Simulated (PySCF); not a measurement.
# From one method to the next for SiSe, part 3 of 3

PySCF 2.14.0; each run moves one setting of the base script, with the edits that it forces. The steps go on from the part before.

### Step 6. M062x (UKS)

Variant 4 changes functional: none (Hartree–Fock) → m062x; SCF type: UHF → UKS; step after the SCF: mp2 → analyze.

The input, input.py:

```python
from pyscf import gto, dft

mol = gto.M(
    atom='Si 0 0 0; Se 0 0 2.23',
    basis='cc-pvdz',
    charge=0,
    spin=0,
    verbose=4,
)
mf = dft.UKS(mol, xc='m062x')
mf.kernel()
mf.analyze()
print('orbital energies (hartree):', [e[max(0, n-3):n+3].round(4) for e, n in zip(mf.mo_energy, mol.nelec)])
```

Command:

```sh
$ python input.py
```

The log of the run:

```text
PySCF version 2.14.0

[INPUT] verbose = 4
[INPUT] num. atoms = 2
[INPUT] num. electrons = 48
[INPUT] charge = 0
[INPUT] spin (= nelec alpha-beta = 2S) = 0
[INPUT] symmetry False subgroup None
[INPUT] Mole.unit = angstrom
[INPUT] Symbol           X                Y                Z      unit          X                Y                Z       unit  Magmom
[INPUT]  1 Si     0.000000000000   0.000000000000   0.000000000000 AA    0.000000000000   0.000000000000   0.000000000000 Bohr   0.0
[INPUT]  2 Se     0.000000000000   0.000000000000   2.230000000000 AA    0.000000000000   0.000000000000   4.214089257780 Bohr   0.0

nuclear repulsion = 112.954418115659
number of shells = 11
number of NR pGTOs = 118
number of NR cGTOs = 45
basis = cc-pvdz
ecp = {}

******** <class 'pyscf.dft.uks.UKS'> ********
method = UKS
initial guess = minao
damping factor = 0
level_shift factor = 0
DIIS = <class 'pyscf.scf.diis.CDIIS'>
diis_start_cycle = 1
diis_space = 8
diis_damp = 0
SCF conv_tol = 1e-09
SCF conv_tol_grad = None
SCF max_cycles = 50
direct_scf = True
direct_scf_tol = 1e-13
number electrons alpha = 24  beta = 24
XC library pyscf.dft.libxc version 7.0.0
    S. Lehtola, C. Steigemann, M. J.T. Oliveira, and M. A.L. Marques.,  SoftwareX 7, 1–5 (2018)
XC functionals = m062x
    Y. Zhao and D. G. Truhlar.,  Theor. Chem. Acc. 120, 215 (2008)
    Y. Zhao and D. G. Truhlar.,  Theor. Chem. Acc. 120, 215 (2008)
radial grids:
    Treutler-Ahlrichs [JCP 102, 346 (1995); DOI:10.1063/1.469408] (M4) radial grids

becke partition: Becke, JCP 88, 2547 (1988); DOI:10.1063/1.454033
pruning grids: <function nwchem_prune>
grids dens level: 3
symmetrized grids: False
atomic radii adjust function: <function treutler_atomic_radii_adjust>
small_rho_cutoff = 0
Set gradient conv threshold to 3.16228e-05
tot grids = 39608
init E= -2690.04533065922
[... the frontier-level lines of each cycle are left out ...]
cycle= 1 E= -2690.92954090513  delta_E= -0.884  |g|= 0.309  |ddm|= 0.886
cycle= 2 E= -2690.34652570817  delta_E= 0.583  |g|= 0.892  |ddm|= 1.23
cycle= 3 E= -2691.03044375923  delta_E= -0.684  |g|= 0.0484  |ddm|= 0.827
cycle= 4 E= -2691.03211824646  delta_E= -0.00167  |g|= 0.0106  |ddm|= 0.0458
cycle= 5 E= -2691.03222286079  delta_E= -0.000105  |g|= 0.00234  |ddm|= 0.0116
cycle= 6 E= -2691.03222782675  delta_E= -4.97e-06  |g|= 0.000495  |ddm|= 0.00357
cycle= 7 E= -2691.03222802775  delta_E= -2.01e-07  |g|= 0.000121  |ddm|= 0.000578
cycle= 8 E= -2691.03222804141  delta_E= -1.37e-08  |g|= 2.67e-05  |ddm|= 0.000146
cycle= 9 E= -2691.03222804282  delta_E= -1.41e-09  |g|= 7.22e-06  |ddm|= 6.31e-05
cycle= 10 E= -2691.03222804331  delta_E= -4.92e-10  |g|= 4.21e-06  |ddm|= 4.48e-05
Extra cycle  E= -2691.03222804341  delta_E= -1.01e-10  |g|= 3.34e-06  |ddm|= 1.4e-05
converged SCF energy = -2691.03222804341  <S^2> = 4.6162896e-09  2S+1 = 1
**** SCF Summaries ****
Total Energy =                       -2691.032228043410669
Nuclear Repulsion Energy =             112.954418115659195
One-electron Energy =                -3969.916599276740726
Two-electron Energy =                 1165.929953117670721
Two-electron Coulomb Energy =         1273.920036795648912
DFT Exchange-Correlation Energy =     -107.990083677978191
**** MO energy ****
                             alpha | beta                alpha | beta
MO #1   energy= -456.350434923616  | -456.35043533632   occ= 1 | 1
MO #2   energy= -67.0982942355864  | -67.0982936632825  occ= 1 | 1
MO #3   energy= -58.9230788356661  | -58.9230790898028  occ= 1 | 1
MO #4   energy= -52.980006295872   | -52.9800067640926  occ= 1 | 1
MO #5   energy= -52.9800062958718  | -52.9800067640924  occ= 1 | 1
MO #6   energy= -52.9798853563441  | -52.979885541297   occ= 1 | 1
MO #7   energy= -8.13876923413834  | -8.13876978745459  occ= 1 | 1
MO #8   energy= -6.07187198007406  | -6.07187232123639  occ= 1 | 1
MO #9   energy= -6.07111702639642  | -6.07111792636844  occ= 1 | 1
MO #10  energy= -6.07111702639639  | -6.07111792636839  occ= 1 | 1
MO #11  energy= -5.62260372733019  | -5.62260352300253  occ= 1 | 1
MO #12  energy= -3.92793350109993  | -3.92793263663272  occ= 1 | 1
MO #13  energy= -3.92793350109992  | -3.92793263663272  occ= 1 | 1
MO #14  energy= -3.92483497600295  | -3.92483459897666  occ= 1 | 1
MO #15  energy= -2.33591374253383  | -2.33591425513506  occ= 1 | 1
MO #16  energy= -2.3349692853647   | -2.3349698981199   occ= 1 | 1
MO #17  energy= -2.33496928536469  | -2.33496989811988  occ= 1 | 1
MO #18  energy= -2.33409287034285  | -2.33409386162558  occ= 1 | 1
MO #19  energy= -2.3340910397842   | -2.33409203084804  occ= 1 | 1
MO #20  energy= -0.743761059628878 | -0.743764879262459 occ= 1 | 1
MO #21  energy= -0.504496910034635 | -0.504495241580274 occ= 1 | 1
MO #22  energy= -0.320132219571716 | -0.320132397412078 occ= 1 | 1
MO #23  energy= -0.306462622603163 | -0.306465708114321 occ= 1 | 1
MO #24  energy= -0.306462622603162 | -0.306465708114319 occ= 1 | 1
MO #25  energy= -0.0744155646888925 | -0.0744138906834549 occ= 0 | 0
MO #26  energy= -0.0744155646888906 | -0.0744138906834533 occ= 0 | 0
MO #27  energy= 0.0508481522140978 | 0.050848166427923  occ= 0 | 0
MO #28  energy= 0.243465112991506  | 0.243468511876368  occ= 0 | 0
MO #29  energy= 0.303651389813577  | 0.303651565210801  occ= 0 | 0
MO #30  energy= 0.31830232036721   | 0.318302715632722  occ= 0 | 0
MO #31  energy= 0.318302320367237  | 0.318302715632728  occ= 0 | 0
MO #32  energy= 0.368177985546225  | 0.368182643959262  occ= 0 | 0
MO #33  energy= 0.368199070924544  | 0.368203732703494  occ= 0 | 0
MO #34  energy= 0.373807954991976  | 0.37380839911758   occ= 0 | 0
MO #35  energy= 0.373807954991982  | 0.373808399117595  occ= 0 | 0
MO #36  energy= 0.422928076283822  | 0.422927144405117  occ= 0 | 0
MO #37  energy= 0.542518366058678  | 0.542513556315516  occ= 0 | 0
MO #38  energy= 0.542518366058688  | 0.54251355631554   occ= 0 | 0
MO #39  energy= 0.591615914389906  | 0.591611540413454  occ= 0 | 0
MO #40  energy= 0.606148661198585  | 0.606145820930697  occ= 0 | 0
MO #41  energy= 0.606150485988485  | 0.606147644086894  occ= 0 | 0
MO #42  energy= 0.689166859458759  | 0.689166586737848  occ= 0 | 0
MO #43  energy= 0.757465735921981  | 0.75746469495922   occ= 0 | 0
MO #44  energy= 0.757465735921986  | 0.757464694959239  occ= 0 | 0
MO #45  energy= 1.05812924639362   | 1.0581277455699    occ= 0 | 0

To work with the spin densities directly, `use mulliken_meta_spin()` only printing them here.

 ** Mulliken spin pop alpha/beta on meta-lowdin orthogonal AOs **
 ** Mulliken Spin Density (per AO)  **
spin_pop of  0 Si 1s       -0.00000
spin_pop of  0 Si 2s        0.00000
spin_pop of  0 Si 3s        0.00000
spin_pop of  0 Si 4s       -0.00000
spin_pop of  0 Si 2px       0.00000
spin_pop of  0 Si 2py       0.00000
spin_pop of  0 Si 2pz       0.00000
spin_pop of  0 Si 3px       0.00004
spin_pop of  0 Si 3py       0.00004
spin_pop of  0 Si 3pz       0.00001
spin_pop of  0 Si 4px      -0.00000
spin_pop of  0 Si 4py      -0.00000
spin_pop of  0 Si 4pz       0.00000
spin_pop of  0 Si 3dxy      0.00000
spin_pop of  0 Si 3dyz      0.00000
spin_pop of  0 Si 3dz^2     0.00000
spin_pop of  0 Si 3dxz      0.00000
spin_pop of  0 Si 3dx2-y2    0.00000
spin_pop of  1 Se 1s       -0.00000
spin_pop of  1 Se 2s       -0.00000
spin_pop of  1 Se 3s        0.00000
spin_pop of  1 Se 4s       -0.00000
spin_pop of  1 Se 5s        0.00000
spin_pop of  1 Se 2px      -0.00000
spin_pop of  1 Se 2py      -0.00000
spin_pop of  1 Se 2pz      -0.00000
spin_pop of  1 Se 3px      -0.00000
spin_pop of  1 Se 3py      -0.00000
spin_pop of  1 Se 3pz       0.00000
spin_pop of  1 Se 4px      -0.00004
spin_pop of  1 Se 4py      -0.00004
spin_pop of  1 Se 4pz      -0.00001
spin_pop of  1 Se 5px       0.00000
spin_pop of  1 Se 5py       0.00000
spin_pop of  1 Se 5pz      -0.00000
spin_pop of  1 Se 3dxy     -0.00000
spin_pop of  1 Se 3dyz     -0.00000
spin_pop of  1 Se 3dz^2    -0.00000
spin_pop of  1 Se 3dxz     -0.00000
spin_pop of  1 Se 3dx2-y2   -0.00000
spin_pop of  1 Se 4dxy      0.00000
spin_pop of  1 Se 4dyz      0.00000
spin_pop of  1 Se 4dz^2     0.00000
spin_pop of  1 Se 4dxz      0.00000
spin_pop of  1 Se 4dx2-y2    0.00000
 ** Mulliken Spin Density (per atom)  **
spin density of  0 Si =      0.00009
spin density of  1 Se =     -0.00009
 ** Mulliken pop alpha/beta on meta-lowdin orthogonal AOs **
 ** Mulliken pop       alpha | beta **
pop of  0 Si 1s        1.00000 | 1.00000
pop of  0 Si 2s        0.99993 | 0.99993
pop of  0 Si 3s        0.92186 | 0.92186
pop of  0 Si 4s        0.00395 | 0.00395
pop of  0 Si 2px       0.99998 | 0.99998
pop of  0 Si 2py       0.99998 | 0.99998
pop of  0 Si 2pz       0.99999 | 0.99999
pop of  0 Si 3px       0.23311 | 0.23307
pop of  0 Si 3py       0.23311 | 0.23307
pop of  0 Si 3pz       0.45861 | 0.45860
pop of  0 Si 4px       0.00002 | 0.00002
pop of  0 Si 4py       0.00002 | 0.00002
pop of  0 Si 4pz       0.00372 | 0.00372
pop of  0 Si 3dxy      0.00000 | 0.00000
pop of  0 Si 3dyz      0.00476 | 0.00476
pop of  0 Si 3dz^2     0.00486 | 0.00486
pop of  0 Si 3dxz      0.00476 | 0.00476
pop of  0 Si 3dx2-y2    0.00000 | 0.00000
pop of  1 Se 1s        1.00000 | 1.00000
pop of  1 Se 2s        0.99998 | 0.99998
pop of  1 Se 3s        0.99983 | 0.99983
pop of  1 Se 4s        0.92152 | 0.92152
pop of  1 Se 5s        0.00199 | 0.00199
pop of  1 Se 2px       1.00000 | 1.00000
pop of  1 Se 2py       1.00000 | 1.00000
pop of  1 Se 2pz       1.00000 | 1.00000
pop of  1 Se 3px       0.99997 | 0.99997
pop of  1 Se 3py       0.99997 | 0.99997
pop of  1 Se 3pz       0.99997 | 0.99997
pop of  1 Se 4px       0.76005 | 0.76009
pop of  1 Se 4py       0.76005 | 0.76009
pop of  1 Se 4pz       0.67907 | 0.67907
pop of  1 Se 5px       0.00005 | 0.00005
pop of  1 Se 5py       0.00005 | 0.00005
pop of  1 Se 5pz       0.00161 | 0.00161
pop of  1 Se 3dxy      0.99999 | 0.99999
pop of  1 Se 3dyz      0.99999 | 0.99999
pop of  1 Se 3dz^2     0.99997 | 0.99997
pop of  1 Se 3dxz      0.99999 | 0.99999
pop of  1 Se 3dx2-y2    0.99999 | 0.99999
pop of  1 Se 4dxy      0.00001 | 0.00001
pop of  1 Se 4dyz      0.00208 | 0.00208
pop of  1 Se 4dz^2     0.00316 | 0.00316
pop of  1 Se 4dxz      0.00208 | 0.00208
pop of  1 Se 4dx2-y2    0.00001 | 0.00001
In total            24.00000 | 24.00000
 ** Mulliken atomic charges   ( Nelec_alpha | Nelec_beta ) **
charge of  0Si =      0.26281  (     6.86864      6.86855 )
charge of  1Se =     -0.26281  (    17.13136     17.13145 )
Dipole moment(X, Y, Z, Debye):  0.00000, -0.00000, -2.41965
orbital energies (hartree): [array([-0.3201, -0.3065, -0.3065, -0.0744, -0.0744,  0.0508]), array([-0.3201, -0.3065, -0.3065, -0.0744, -0.0744,  0.0508])]
```

Run time: 4.4 s. Hardware: 1 thread, shared host.

Outcome: E(SCF) = -2691.032228 Eh, 10 cycles, μ = 2.42 D.

### Step 7. Comparison

The summary covers parts 1 to 3.

```
                        run  E(SCF) (hartree)  from base (eV)  cycles  gap (eV)  SCF dipole (D)                           after the SCF
                       base      -2688.748266               0      11      9.51            2.85               MP2 correlation -6.136 eV
slater, (UKS) (poor choice)      -2682.327459  not comparable      11      2.98            1.40                                     n/a
         frozen orbitals 14      -2688.748266          0.0000      11      9.51            2.85  MP2 correlation -5.725 eV, core frozen
                 scan (UKS)      -2691.239022  not comparable      10      3.24            1.77                                     n/a
                m062x (UKS)      -2691.032228  not comparable      10      6.32            2.42                                     n/a
```

Wall time on 1 thread, shared host, start-up included: base 0.9 s; slater, (UKS) (poor choice) 1.9 s; frozen orbitals 14 0.82 s; scan (UKS) 4.4 s; m062x (UKS) 4.4 s.

**Reading.** The gap between the frontier levels is 3.2 eV with scan (0 % exact exchange) and 6.3 eV with m062x (54 %): exact exchange opens it. Total energies of different functionals can't be compared with each other; differences within one functional can. The dearest run is “m062x (UKS)”, at 4.4 s against 0.9 s. Rows marked «poor choice» come from settings spoiled on purpose.
